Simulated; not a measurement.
Geometry optimisation, DFT PBE, scalar-relativistic, plane waves, PAW.

input.yaml

```yaml
crystal:
  lattice:
    - [4.734, 0.0, 0.0]
    - [0.0, 4.734, 0.0]
    - [0.0, 0.0, 10.51]
  atoms:
    - { symbol: Zr, position: [0.0, 0.0, 0.5] }
    - { symbol: Zr, position: [0.5, 0.0, 0.25] }
    - { symbol: Si, position: [0.0, 0.0, 0.0] }
    - { symbol: Si, position: [0.0, 0.5, 0.25] }
    - { symbol: O, position: [0.28, 0.14, 0.07] }
    - { symbol: O, position: [0.36, 0.28, 0.82] }
    - { symbol: O, position: [0.22, 0.36, 0.57] }
    - { symbol: O, position: [0.14, 0.22, 0.32] }
    - { symbol: O, position: [0.22, 0.86, 0.68] }
    - { symbol: O, position: [0.14, 0.72, 0.93] }
    - { symbol: O, position: [0.28, 0.64, 0.18] }
    - { symbol: O, position: [0.36, 0.78, 0.43] }
    - { symbol: Zr, position: [0.5, 0.5, 0.0] }
    - { symbol: Zr, position: [0.0, 0.5, 0.75] }
    - { symbol: Si, position: [0.5, 0.5, 0.5] }
    - { symbol: Si, position: [0.5, 0.0, 0.75] }
    - { symbol: O, position: [0.78, 0.64, 0.57] }
    - { symbol: O, position: [0.86, 0.78, 0.32] }
    - { symbol: O, position: [0.72, 0.86, 0.07] }
    - { symbol: O, position: [0.64, 0.72, 0.82] }
    - { symbol: O, position: [0.72, 0.36, 0.18] }
    - { symbol: O, position: [0.64, 0.22, 0.43] }
    - { symbol: O, position: [0.78, 0.14, 0.68] }
    - { symbol: O, position: [0.86, 0.28, 0.93] }
    - { symbol: Cu, position: [0.9573787, 0.4761362, 0.4186499], spin: 1.0 }
magnetization:
  spin_polarized: true
basis:
  ecutwfc: 420.0
kpoints:
  mp_grid: { grid: [2, 2, 1] }
hamiltonian:
  xc: pbe
  pseudopotentials: { kind: paw, paw: { folder: soft_1 } }
scf:
  occupations: { method: fermi_dirac, width: 0.02 }
  lower_state_search: "off"
relax:
  f_tol: 0.03
  max_steps: 60
  adjacent_minimum: "off"
```

Run as:

```bash
$ dft run input.yaml --threads 2 --pin off --max-ram 5120MiB --backend cpu --events-out ev --progress --plain --runs-dir out
```

Where does it end, and by what steps?

The run converged. Limits of this set-up: coarse k mesh, a small cell, in which the defect meets its images. After 8 steps the energy has fallen by 4.024 eV; Cu25 moved furthest, 0.39 Å. The start is strongly strained (largest force component 12 eV/Å).

```csv
step,energy less start (eV),largest force component (eV/Å),accepted
0,0.0000,11.577,yes
1,-2.6738,5.225,yes
2,-3.8275,0.757,yes
3,-3.9958,0.440,yes
4,-4.0149,0.252,yes
5,-4.0200,0.170,yes
6,-4.0227,0.140,yes
7,-4.0240,0.040,yes
8,-4.0244,0.013,yes
```

```xyz
25
Lattice="4.7340 0.0000 0.0000 0.0000 4.7340 0.0000 0.0000 0.0000 10.5100" Properties=species:S:1:pos:R:3
Zr -0.009 -0.009 5.358
Zr 2.358 -0.002 2.590
Si -0.007 -0.005 -0.034
Si -0.008 2.368 2.369
O 1.195 0.761 0.793
O 1.616 1.206 8.744
O 1.231 1.593 6.242
O 0.690 1.125 3.264
O 1.117 3.978 7.106
O 0.737 3.500 9.670
O 1.270 3.130 1.700
O 1.741 3.601 4.418
Zr 2.360 2.363 -0.048
Zr -0.009 2.360 7.942
Si 2.356 2.362 5.324
Si 2.359 -0.007 7.897
O 3.481 3.128 6.245
O 4.035 3.613 3.267
O 3.526 3.965 0.796
O 3.102 3.516 8.746
O 3.449 1.601 1.704
O 2.978 1.123 4.420
O 3.600 0.742 7.106
O 3.981 1.223 9.671
Cu 4.722 2.358 4.721
```

Run time: 38 s on 2 threads of Intel(R) Xeon(R) 6975P-C (Granite Rapids), with other jobs on the host, peak memory 0.78 GiB.
